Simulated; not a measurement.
# Be3Pd2S: one candidate of a structure search, part 4 of 4

Aim: relax a trial structure of Be3Pd2S and see where it ends.

DFT PBE, scalar-relativistic, plane waves, PAW. Earlier steps stand in the parts before.

## 6. Relaxation on the finer mesh

The end of the coarse run is made exact in the group found at a tolerance of 0.06 Å and reduced to its primitive cell.

input.yaml

```yaml
crystal:
  lattice:
    - [2.3756351884, 1.3715736155, 3.5350088636]
    - [-2.3756351884, 1.3715736155, 3.5350088636]
    - [0.0, -2.7431472311, 3.5350088636]
  atoms:
    - { symbol: Be, position: [0.0, 0.5, 0.0] }
    - { symbol: Be, position: [0.5, 0.0, 0.0] }
    - { symbol: Be, position: [0.0, 0.0, 0.5] }
    - { symbol: Pd, position: [0.6294234535, 0.6294234535, 0.6294234535] }
    - { symbol: Pd, position: [0.3705765465, 0.3705765465, 0.3705765465] }
    - { symbol: S, position: [0.0, 0.0, 0.0] }
basis:
  ecutwfc: 420
kpoints:
  mp_grid: { grid: [12, 12, 12] }
hamiltonian:
  xc: pbe
scf:
  occupations: { method: gaussian, width: 0.1 }
output:
  forces: true
  stress: true
  eigenvalues: true
  write_density: true
  write_potential: true
  elf: true
  volumetric_format: npy
relax:
  adjacent_minimum: "off"
  f_tol: 0.01
  max_steps: 80
  cell: { stress_tol: 0.05 }
```

Command:

```console
dft run input.yaml --threads 1 --pin off --max-ram 2560MiB --backend cpu --events-out ev --progress --plain --runs-dir out
```

The log of the run:

```text
Warning: RAYON_NUM_THREADS=1 ignored (pool sized by the plan → 1); use --threads N
Engine: dft, x86_64-unknown-linux-gnu
Pseudopotentials: kind: paw
Pseudopotential: Be, paw, valence charge 2, recommended cutoff 420 eV (normal), Be.paw
Pseudopotential: Pd, paw, valence charge 18, recommended cutoff 420 eV (normal), Pd.paw
Pseudopotential: S, paw, valence charge 6, recommended cutoff 420 eV (normal), S.paw
Functional definition: PBE
  parameter kappa = 0.804
  parameter beta = 0.06672455060314922
  exchange = pbe_x(kappa = kappa, mu = beta*pi^2/3)
  correlation = pbe_c(beta = beta)
Crystal: 6 atoms, lattice volume = 69.110 Å³
Basis set: ecut = 420 eV, 1355 PW (Γ), exchange–correlation on 60×60×60 points (8 copies of the dense FFT grid, shifted against one another)
Bands: 30, of which v1, the nominal top of the filled ones, is band 24 counted from 1 (23 counted from 0)
Symmetry: 12 space group operations
Space group: R-3m (ITA 166), of the structure as read, at distance tolerance 4.1e-5 Å
k-points: 189 of 1728
Non-local potential: Be, projectors of the file, l = 0: 2, l = 1: 2, l = 2: 1
Non-local potential: Pd, projectors of the file, l = 0: 2, l = 1: 2, l = 2: 2, l = 3: 1
Non-local potential: S, projectors of the file, l = 0: 2, l = 1: 2, l = 2: 2
PAW form: soft (Blöchl's): semilocal exchange-correlation on the pseudo side does not see the compensation charge
PAW one-centre angular grid: Be, 110 points (default); XC on 64 Gauss nodes
PAW one-centre angular grid: Pd, 590 points (default); XC on 64 Gauss nodes
PAW one-centre angular grid: S, 110 points (default); XC on 64 Gauss nodes
Initial density: superposition of atomic densities (neutral atoms: chi_scale 0, normalization atom), corrected by the library's trained network
Initial wavefunctions: pseudopotential atomic-orbital guess
Functional: x = pbe(κ = 0.804, μ = 0.2195149727645171), c = pbe(β = 0.06672455060314922)
SCF iter   1: F=—  HF=-15126.644043 eV  |F-HF|=—  |Δ(HF+E_count)|=         —  Δρ=4.86e-3  dr2=9.39e-3  ethr=1.77e-3  ⟨swp⟩=5.8  Hψ=24755  notcnv=0
preconditioner: auto → Kerker (q_TF=auto, 2.567 Å⁻¹)  [metal: Δε(μ)=0.009 eV  Ē_g=7.938 eV  σ=0.100 eV  W_gap=0.05  n_scr=14 (ndim 8)  ℏωp=25.3 eV  f_vac=0.000  D(μ)=2.12/eV (n_scr^D=14)]
SCF iter   2: F=—  HF=-15126.642567 eV  |F-HF|=—  |Δ(HF+E_count)|=   1.48e-3  Δρ=2.65e-3  dr2=3.02e-3  ethr=1.96e-5  ⟨swp⟩=2.0  Hψ=8611  notcnv=0
SCF iter   3: F=—  HF=-15126.642272 eV  |F-HF|=—  |Δ(HF+E_count)|=   2.95e-4  Δρ=6.43e-4  dr2=3.14e-4  ethr=6.29e-6  ⟨swp⟩=2.2  Hψ=8534  notcnv=0
SCF iter   4: F=—  HF=-15126.642229 eV  |F-HF|=—  |Δ(HF+E_count)|=   4.32e-5  Δρ=2.65e-4  dr2=6.05e-5  ethr=6.54e-7  ⟨swp⟩=2.0  Hψ=7777  notcnv=0
SCF iter   5: F=—  HF=-15126.642164 eV  |F-HF|=—  |Δ(HF+E_count)|=   6.47e-5  Δρ=6.83e-5  dr2=5.35e-6  ethr=1.26e-7  ⟨swp⟩=1.8  Hψ=7907  notcnv=0
SCF iter   6: F=—  HF=-15126.642163 eV  |F-HF|=—  |Δ(HF+E_count)|=   1.04e-6  Δρ=1.05e-5  dr2=1.65e-7  ethr=1.12e-8  ⟨swp⟩=2.6  Hψ=8234  notcnv=0
SCF iter   7: F=-15126.642163 eV  HF=-15126.642163 eV  |F-HF|=1.51e-8  |Δ(HF+E_count)|=   4.04e-8  Δρ=3.63e-6  dr2=1.70e-8  ethr=2.08e-10  ⟨swp⟩=10.1  Hψ=33156  notcnv=0
SCF 1 converged in 7 iterations: F = -15126.642163 eV  dr2 = 1.70e-8
relax step   1: F+E_penalty+E_count = -15126.64216279 eV  Δ(F+E_penalty+E_count) = +0.000e0 eV  max|allowed force component| = 1.871e-2 eV/Å  Δτ_max = 0.0000 Å  P = +0.054 GPa  Ω = 69.110 Å³  (7 SCF iters, dr2 threshold 1.00e-7 eV, accepted)
Crystal: 6 atoms, lattice volume = 69.112 Å³
Initial density: handed on by an earlier stage of this run
Initial wavefunctions: those handed on with the density
iter 1 solved again at ethr=7.30e-8 eV; its pass at ethr=3.10e-3 eV (dr2=3.51e-5 eV) is discarded
SCF iter   1: F=—  HF=-15126.642337 eV  |F-HF|=—  |Δ(HF+E_count)|=         —  Δρ=2.85e-4  dr2=2.64e-5  ethr=7.30e-8  ⟨swp⟩=2.0  Hψ=25424  notcnv=0
preconditioner: auto → Kerker (q_TF=auto, 2.567 Å⁻¹)  [metal: Δε(μ)=0.012 eV  Ē_g=7.938 eV  σ=0.100 eV  W_gap=0.07  n_scr=14 (ndim 8)  ℏωp=25.3 eV  f_vac=0.000  D(μ)=2.11/eV (n_scr^D=14)]
SCF iter   2: F=—  HF=-15126.642277 eV  |F-HF|=—  |Δ(HF+E_count)|=   6.04e-5  Δρ=1.50e-4  dr2=9.04e-6  ethr=5.50e-8  ⟨swp⟩=1.0  Hψ=5670  notcnv=0
iter 3 did not close the SCF: its close was put off for the readings that it lacked (scf_convergence_deferred on its scf_iter line)
SCF iter   3: F=-15126.642274 eV  HF=-15126.642275 eV  |F-HF|=3.15e-8  |Δ(HF+E_count)|=   2.21e-6  Δρ=1.37e-5  dr2=1.30e-7  ethr=1.88e-8  ⟨swp⟩=2.1  Hψ=7781  notcnv=0
iter 4 did not close the SCF: its close was put off for the readings that it lacked (scf_convergence_deferred on its scf_iter line)
SCF iter   4: F=-15126.642274 eV  HF=-15126.642274 eV  |F-HF|=8.77e-9  |Δ(HF+E_count)|=   2.80e-8  Δρ=5.03e-6  dr2=1.95e-8  ethr=2.70e-10  ⟨swp⟩=2.2  Hψ=9353  notcnv=0
iter 5 did not close the SCF: its close was put off for the readings that it lacked (scf_convergence_deferred on its scf_iter line)
SCF iter   5: F=-15126.642274 eV  HF=-15126.642274 eV  |F-HF|=1.16e-10  |Δ(HF+E_count)|=   3.54e-9  Δρ=1.35e-6  dr2=5.46e-10  ethr=4.06e-11  ⟨swp⟩=2.0  Hψ=8267  notcnv=0
SCF iter   6: F=-15126.642274 eV  HF=-15126.642274 eV  |F-HF|=4.73e-11  |Δ(HF+E_count)|=  1.82e-11  Δρ=3.41e-7  dr2=6.06e-11  ethr=1.14e-12  ⟨swp⟩=4.1  Hψ=27024  notcnv=0
SCF 2 converged in 6 iterations: F = -15126.642274 eV  dr2 = 6.06e-11
relax step   2: F+E_penalty+E_count = -15126.64227449 eV  Δ(F+E_penalty+E_count) = -1.117e-4 eV  max|allowed force component| = 1.540e-2 eV/Å  Δτ_max = 0.0020 Å  P = +0.031 GPa  Ω = 69.112 Å³  energy of the carried Pulay correction = -7.845e-7 eV  (6 SCF iters, dr2 threshold 2.53e-7 eV, accepted)
Crystal: 6 atoms, lattice volume = 69.123 Å³
iter 1 solved again at ethr=1.45e-8 eV; its pass at ethr=3.10e-3 eV (dr2=6.97e-6 eV) is discarded
SCF iter   1: F=—  HF=-15126.642358 eV  |F-HF|=—  |Δ(HF+E_count)|=         —  Δρ=1.36e-4  dr2=7.15e-6  ethr=1.45e-8  ⟨swp⟩=2.0  Hψ=25432  notcnv=0
preconditioner: auto → Kerker (q_TF=auto, 2.567 Å⁻¹)  [metal: Δε(μ)=0.012 eV  Ē_g=7.937 eV  σ=0.100 eV  W_gap=0.07  n_scr=14 (ndim 8)  ℏωp=25.3 eV  f_vac=0.000  D(μ)=2.11/eV (n_scr^D=14)]
SCF iter   2: F=—  HF=-15126.642301 eV  |F-HF|=—  |Δ(HF+E_count)|=   5.70e-5  Δρ=7.07e-5  dr2=1.91e-6  ethr=1.45e-8  ⟨swp⟩=1.0  Hψ=5670  notcnv=0
SCF iter   3: F=—  HF=-15126.642301 eV  |F-HF|=—  |Δ(HF+E_count)|=   3.56e-7  Δρ=1.33e-5  dr2=1.14e-7  ethr=3.98e-9  ⟨swp⟩=2.7  Hψ=8201  notcnv=0
iter 4 did not close the SCF: its close was put off for the readings that it lacked (scf_convergence_deferred on its scf_iter line)
SCF iter   4: F=-15126.642301 eV  HF=-15126.642301 eV  |F-HF|=1.61e-9  |Δ(HF+E_count)|=   1.50e-8  Δρ=3.09e-6  dr2=6.78e-9  ethr=2.38e-10  ⟨swp⟩=2.4  Hψ=8604  notcnv=0
iter 5 did not close the SCF: its close was put off for the readings that it lacked (scf_convergence_deferred on its scf_iter line)
SCF iter   5: F=-15126.642301 eV  HF=-15126.642301 eV  |F-HF|=7.82e-11  |Δ(HF+E_count)|=  1.84e-10  Δρ=8.08e-7  dr2=3.17e-10  ethr=1.41e-11  ⟨swp⟩=2.1  Hψ=7981  notcnv=0
SCF iter   6: F=-15126.642301 eV  HF=-15126.642301 eV  |F-HF|=5.46e-12  |Δ(HF+E_count)|=  3.64e-12  Δρ=3.17e-7  dr2=3.72e-11  ethr=1.00e-12  ⟨swp⟩=3.9  Hψ=25857  notcnv=0
SCF 3 converged in 6 iterations: F = -15126.642301 eV  dr2 = 3.72e-11
relax step   3: F+E_penalty+E_count = -15126.64230069 eV  Δ(F+E_penalty+E_count) = -2.620e-5 eV  max|allowed force component| = 8.679e-3 eV/Å  Δτ_max = 0.0010 Å  P = +0.007 GPa  Ω = 69.123 Å³  energy of the carried Pulay correction = -4.294e-6 eV  (6 SCF iters, accepted)
Crystal: 6 atoms, lattice volume = 69.121 Å³
iter 1 solved again at ethr=1.00e-7 eV; its pass at ethr=3.10e-3 eV (dr2=4.82e-5 eV) is discarded
SCF iter   1: F=—  HF=-15126.642414 eV  |F-HF|=—  |Δ(HF+E_count)|=         —  Δρ=3.70e-4  dr2=4.05e-5  ethr=1.00e-7  ⟨swp⟩=2.1  Hψ=25448  notcnv=0
preconditioner: auto → Kerker (q_TF=auto, 2.567 Å⁻¹)  [metal: Δε(μ)=0.003 eV  Ē_g=7.938 eV  σ=0.100 eV  W_gap=0.02  n_scr=14 (ndim 8)  ℏωp=25.3 eV  f_vac=0.000  D(μ)=2.10/eV (n_scr^D=14)]
SCF iter   2: F=—  HF=-15126.642356 eV  |F-HF|=—  |Δ(HF+E_count)|=   5.78e-5  Δρ=2.02e-4  dr2=1.39e-5  ethr=8.43e-8  ⟨swp⟩=1.0  Hψ=5670  notcnv=0
SCF iter   3: F=—  HF=-15126.642350 eV  |F-HF|=—  |Δ(HF+E_count)|=   6.18e-6  Δρ=2.82e-5  dr2=4.52e-7  ethr=2.89e-8  ⟨swp⟩=2.6  Hψ=7789  notcnv=0
SCF iter   4: F=—  HF=-15126.642352 eV  |F-HF|=—  |Δ(HF+E_count)|=   1.50e-6  Δρ=8.92e-6  dr2=7.68e-8  ethr=9.42e-10  ⟨swp⟩=2.9  Hψ=10936  notcnv=0
iter 5 did not close the SCF: its close was put off for the readings that it lacked (scf_convergence_deferred on its scf_iter line)
SCF iter   5: F=-15126.642352 eV  HF=-15126.642352 eV  |F-HF|=4.35e-10  |Δ(HF+E_count)|=   1.17e-8  Δρ=2.62e-6  dr2=2.43e-9  ethr=1.60e-10  ⟨swp⟩=2.3  Hψ=8260  notcnv=0
SCF iter   6: F=-15126.642352 eV  HF=-15126.642352 eV  |F-HF|=2.00e-10  |Δ(HF+E_count)|=  1.55e-10  Δρ=9.52e-7  dr2=3.89e-10  ethr=5.06e-12  ⟨swp⟩=4.1  Hψ=28668  notcnv=0
SCF 4 converged in 6 iterations: F = -15126.642352 eV  dr2 = 3.89e-10
relax step   4: F+E_penalty+E_count = -15126.64235173 eV  Δ(F+E_penalty+E_count) = -5.105e-5 eV  max|allowed force component| = 1.849e-3 eV/Å  Δτ_max = 0.0029 Å  P = -0.005 GPa  Ω = 69.121 Å³  energy of the carried Pulay correction = -3.417e-6 eV  (6 SCF iters, dr2 threshold 7.14e-9 eV, accepted)
Initial wavefunctions: pseudopotential atomic-orbital guess (no wavefunctions were taken with the density)
iter 1 solved again at ethr=1.23e-6 eV; its pass at ethr=3.10e-3 eV (dr2=5.92e-4 eV) is discarded
SCF iter   1: F=—  HF=-15126.642413 eV  |F-HF|=—  |Δ(HF+E_count)|=         —  Δρ=5.40e-6  dr2=4.97e-9  ethr=1.23e-6  ⟨swp⟩=2.4  Hψ=35320  notcnv=0
eigensolver tolerance schedule: the retry pair's looser diagonalisation over-reported the residual by 119079.09 of it (diagonalisation noise at an unbounded share of the residual, at the tolerance the schedule requests for it); recorded, not acted on — ethr = c·dr2/N_el stays at c = 1.0e-1
SCF iter   2: F=—  HF=-15126.642356 eV  |F-HF|=—  |Δ(HF+E_count)|=   5.73e-5  Δρ=2.69e-6  dr2=1.21e-9  ethr=1.04e-11  ⟨swp⟩=3.1  Hψ=14348  notcnv=0
SCF iter   3: F=—  HF=-15126.642356 eV  |F-HF|=—  |Δ(HF+E_count)|=  8.06e-10  Δρ=1.08e-6  dr2=1.95e-10  ethr=2.52e-12  ⟨swp⟩=2.3  Hψ=9866  notcnv=0
iter 4 did not close the SCF: its close was put off for the readings that it lacked (scf_convergence_deferred on its scf_iter line)
SCF iter   4: F=-15126.642356 eV  HF=-15126.642356 eV  |F-HF|=3.64e-12  |Δ(HF+E_count)|=  2.78e-10  Δρ=1.69e-7  dr2=1.23e-11  ethr=1.00e-12  ⟨swp⟩=2.0  Hψ=8615  notcnv=0
iter 5 did not close the SCF: its close was put off for the readings that it lacked (scf_convergence_deferred on its scf_iter line)
SCF iter   5: F=-15126.642356 eV  HF=-15126.642356 eV  |F-HF|=1.82e-12  |Δ(HF+E_count)|=  9.09e-12  Δρ=4.68e-8  dr2=1.75e-12  ethr=1.00e-12  ⟨swp⟩=1.0  Hψ=5670  notcnv=0
iter 6 did not close the SCF: its close was put off for the readings that it lacked (scf_convergence_deferred on its scf_iter line)
SCF iter   6: F=-15126.642356 eV  HF=-15126.642356 eV  |F-HF|=0.00e0  |Δ(HF+E_count)|=    0.00e0  Δρ=1.03e-8  dr2=5.98e-14  ethr=1.00e-12  ⟨swp⟩=1.0  Hψ=5670  notcnv=0
iter 7 did not close the SCF: its close was put off for the readings that it lacked (scf_convergence_deferred on its scf_iter line)
SCF iter   7: F=-15126.642356 eV  HF=-15126.642356 eV  |F-HF|=1.82e-12  |Δ(HF+E_count)|=  1.82e-12  Δρ=1.57e-9  dr2=7.32e-16  ethr=1.00e-12  ⟨swp⟩=1.0  Hψ=5670  notcnv=0
SCF iter   8: F=-15126.642356 eV  HF=-15126.642356 eV  |F-HF|=3.64e-12  |Δ(HF+E_count)|=  3.64e-12  Δρ=3.14e-10  dr2=4.88e-17  ethr=1.00e-12  ⟨swp⟩=2.0  Hψ=14900  notcnv=0
SCF 5 converged in 8 iterations: F = -15126.642356 eV  dr2 = 4.88e-17
relax step   5: F+E_penalty+E_count = -15126.64235568 eV  Δ(F+E_penalty+E_count) = -3.949e-6 eV  max|allowed force component| = 1.848e-3 eV/Å  Δτ_max = 0.0000 Å  P = -0.005 GPa  Ω = 69.121 Å³  stress off target by 3.64e-2 GPa  SCF on the basis re-selected at this cell (its energy is not comparable with the rows above)  (8 SCF iters)
basis re-selected at this cell: Δ(F+E_penalty+E_count) = -3.949e-6 eV, ΔP = +0.000 GPa vs the last step (what re-selecting the basis moved, of the pressure what is left beyond the Pulay correction that the steps carried, after the strain that the cell walked since its last selection, with what the two solves' SCF thresholds leave and, on support functions, any second-order correction that the steps lacked; it is no measure of the basis error at this ecutwfc). This SCF's stress stands 3.64e-2 GPa from its target on what of the cell is left free (relax.cell.stress_tol is 5.00e-2 GPa) and its largest allowed force component is 1.85e-3 eV/Å (relax.f_tol is 1.00e-2 eV/Å): within both
SCF converged after 8 iterations
Free energy (F): -15126.642356 eV
Harris-Foulkes:  -15126.642356 eV  (|F-HF|=3.64e-12)
Internal energy: -15126.631843 eV  (E = F + TS)
E sigma→0 (E₀):  -15126.637099 eV
Entropy (-TS):   -0.010513 eV (-1.752 meV/atom)
Fermi energy:    14.401213 eV
--- Per-component energies (eV) ---
  E_band       = -411.865711
  E_kinetic    = 1194.619585
  E_local      = -5253.116380  (includes V_loc(G=0)·N_el)
  E_nonlocal   = 475.939240
  E_hartree    = 2206.328936
  E_xc         = -494.021311
  E_vxc        = -573.726598  (∫ρ·V_xc dr)
  E_paw        = -8279.365529  (= ΣΔE_a)
  E_vpaw       = -668.239861  (= ΣTr[D̂ρ^β])
  E_aug_tail   = 0.000430  (compensation charges beyond the density's cutoff)
  E_ewald      = -4977.016814
  E_smearing   = -0.010513  (= −TS)
  E_closure    = -0.000000  (closes the sum)
  Σ components = -15126.642356   (vs F -15126.642356, Δ=0.00e0)
--- Forces (eV/Å), atoms counted from 1 ---
  atom   1  Be     0.00000000     0.00000000     0.00000000
  atom   2  Be     0.00000000     0.00000000    -0.00000000
  atom   3  Be    -0.00000000    -0.00000000     0.00000000
  atom   4  Pd     0.00000000    -0.00000000     0.00184829
  atom   5  Pd    -0.00000000     0.00000000    -0.00184829
  atom   6  S      0.00000000     0.00000000    -0.00000000
  max |Σ_I F_I| component: 1.85e-17 eV/Å
--- Stress (GPa, compression-positive) ---
       -0.025677       0.000000      -0.000000
        0.000000      -0.025677      -0.000000
       -0.000000      -0.000000       0.036427
  P = ⅓ Tr σ = -0.0050 GPa (-0.050 kbar)
--- Band table (eV; the first three rows and the last of 189) ---
  k-point 0: bands = ["-70.5275", "-70.5014", "-36.3340", "-36.2844", "-36.2844", "-36.2269", "-36.2040", "-36.2040", "-1.5343", "6.7733", "7.2701", "7.2701", "8.2242", "9.3996", "9.3996", "10.0047", "10.0047", "10.1895", "11.0183", "12.1322", "12.1322", "13.5467", "13.5467", "15.4551", "16.3403", "16.3403", "16.5759", "17.8692", "17.8692", "18.1528"]
  k-point 1: bands = ["-70.5272", "-70.5017", "-36.3343", "-36.2849", "-36.2842", "-36.2263", "-36.2044", "-36.2034", "-1.5153", "6.6854", "7.0877", "7.2984", "8.4713", "9.3548", "9.3825", "10.0294", "10.0423", "10.2118", "11.1331", "12.1284", "12.1317", "13.3819", "13.4522", "15.2427", "16.3899", "16.4875", "16.6183", "17.4211", "17.5937", "18.3150"]
  k-point 2: bands = ["-70.5263", "-70.5025", "-36.3352", "-36.2863", "-36.2838", "-36.2247", "-36.2058", "-36.2020", "-1.4626", "6.3554", "6.9466", "7.3786", "8.8084", "9.2553", "9.4176", "10.0685", "10.1204", "10.3060", "11.4395", "12.1133", "12.1303", "12.9477", "13.2049", "15.0013", "16.2580", "16.4830", "16.6148", "17.1264", "17.6155", "18.7621"]
  k-point 188: bands = ["-70.5182", "-70.5107", "-36.3369", "-36.2952", "-36.2952", "-36.2251", "-36.1933", "-36.1933", "-1.2794", "5.1171", "7.1208", "7.1208", "9.5683", "10.1233", "10.1233", "10.4361", "10.9411", "10.9411", "11.6203", "11.6203", "11.7744", "13.2683", "13.2683", "13.6253", "13.6253", "14.0809", "16.9181", "17.7805", "17.7805", "18.5925"]
--- Relaxed structure (4 steps of the walk, 4 accepted, 1 SCFs on fresh bases) ---
  F+E_penalty+E_count = -15126.64235568 eV   max|allowed force component| = 1.848e-3 eV/Å   (the final SCF, on the basis selected at the relaxed cell)
  cell:  # Å, volume = 69.1206 Å³
    - [2.372971113423515, 1.3700355110975662, 3.5434973506163807]
    - [-2.372971113423515, 1.3700355110975662, 3.5434973506163807]
    - [1.3139190197422911e-34, -2.740071022245252, 3.5434973505970024]
  atoms:
    - { symbol: Be, position: [0.0, 0.49999999999999994, 0.0] }
    - { symbol: Be, position: [0.49999999999999994, 0.0, 0.0] }
    - { symbol: Be, position: [0.0, 0.0, 0.4999999999999999] }
    - { symbol: Pd, position: [0.6292383227455774, 0.6292383227455774, 0.6292383227455776] }
    - { symbol: Pd, position: [0.3707616772544221, 0.3707616772544221, 0.3707616772544222] }
    - { symbol: S, position: [-3.407824780631712e-21, -3.407824780631711e-21, -3.4078247808571736e-21] }
```

It took 72 s on 1 thread of Intel Xeon Platinum 8488C (Sapphire Rapids), shared host; peak memory 0.63 GiB.

The steps of the relaxation:

```
step  energy from step 1 (eV/cell)  largest force component (eV/Å)  pressure (GPa)  volume (Å³)
   1                        0.0000                          0.0187            0.05        69.11
   2                       -0.0001                          0.0154            0.03        69.11
   3                       -0.0001                          0.0087            0.01        69.12
   4                       -0.0002                          0.0018           -0.01        69.12
   5                       -0.0002                          0.0018            0.00        69.12
```

Step 1 is the start. Step 5 repeats the geometry before it on a plane-wave basis chosen anew for that cell, so its energy need not be comparable with the rows above.

Lengths and angles in the start's conventional setting:

|  | before | after | change |
| --- | --- | --- | --- |
| a (Å) | 4.751 | 4.746 | -0.1 % |
| b (Å) | 4.751 | 4.746 | -0.1 % |
| c (Å) | 10.605 | 10.630 | +0.2 % |
| volume (Å³/atom) | 11.52 | 11.52 | 0.0 % |
| shortest distance (Å) | 2.237 | 2.240 | +0.1 % |
| space group (0.01 Å) | R-3m | R-3m | same |

The run keeps the 12 symmetry operations of the start, so it could not have lowered the symmetry.

Axes a, b and c in the maps are those of this run's conventional cell (a, b, c = 4.746, 4.746, 10.630 Å).

Density in a lattice plane of the grid's cell (edges 4.75 and 10.63 Å, at 0.000 of the third edge), which holds Be and Pd and S.

Ten even steps from ' ' (0.01 e/Å³) to '@' (12.91 e/Å³):
```
                    
                    
                    
                    
                    
::..              ..
@@++              ++
@@==              ==
..                  
                    
..                  
@@==              ==
@@++              ++
::..              ..
                    
                    
                    
                    
                    
                    
```
Columns run along the first of these edges and rows up along the second, over one cell in 10 and 20 even steps from the bottom left corner. Atoms in the plane (fractional): Be at (0.50, 0.50), Pd at (1.00, 0.63), Pd at (0.00, 0.37), S at (0.00, 0.00).

ELF in the same plane.

Ten even steps from ' ' (0.00) to '@' (0.81):
```
%%@@##::::::::::##@@
%%##==--======--==##
++++--==**++**==--++
####**==========**##
--==++--::::::--++==
++==::::::::::::::==
==**--::::::::::--**
++**--::--==--::--**
==----==--..--==----
::::==++      ++==::
==----==--..--==----
++**--::--==--::--**
==**--::::::::::--**
++==::::::::::::::==
--==++--::::::--++==
####**==========**##
++++--==**++**==--++
%%##==--======--==##
%%@@##::::::::::##@@
  **%%::::::::::%%**
```
Columns run along the first of these edges and rows up along the second, over one cell in 10 and 20 even steps from the bottom left corner. Atoms in the plane (fractional): Be at (0.50, 0.50), Pd at (1.00, 0.63), Pd at (0.00, 0.37), S at (0.00, 0.00).

Both are smooth fields of the valence electrons: close to the nuclei they are not physical.

Maxima of ELF outside the ion cores: 0.84 in the shell around S, 0.8 Å from S; 0.62 beside Be, off the lines to its neighbours, 1.1 Å from Be.

## 7. What came out

The summary covers parts 1 to 4. Changes of volume or cell count from the first structure of part 1.

```
                              quantity                                                                        value
symmetry at the end (tolerance 0.05 Å)                                                   space group R-3m (No. 166)
                     conventional cell  a = 4.746 Å, b = 4.746 Å, c = 10.630 Å, α = 90.00°, β = 90.00°, γ = 120.00°
                                volume                                                                11.52 Å³/atom
              energy over the elements                                                                -0.10 eV/atom
                       gap on the mesh                                                                 none (metal)
```

In words: The space group R-3m (No. 166) is kept, and the volume per atom shrinks by 11.7 % from the first guess. It lies below the elements, which doesn't yet make it stable: competing phases were not computed in this session. No finished test with a distortion of lower symmetry is shown, so the end may be a saddle point. Other magnetic orders were not searched.
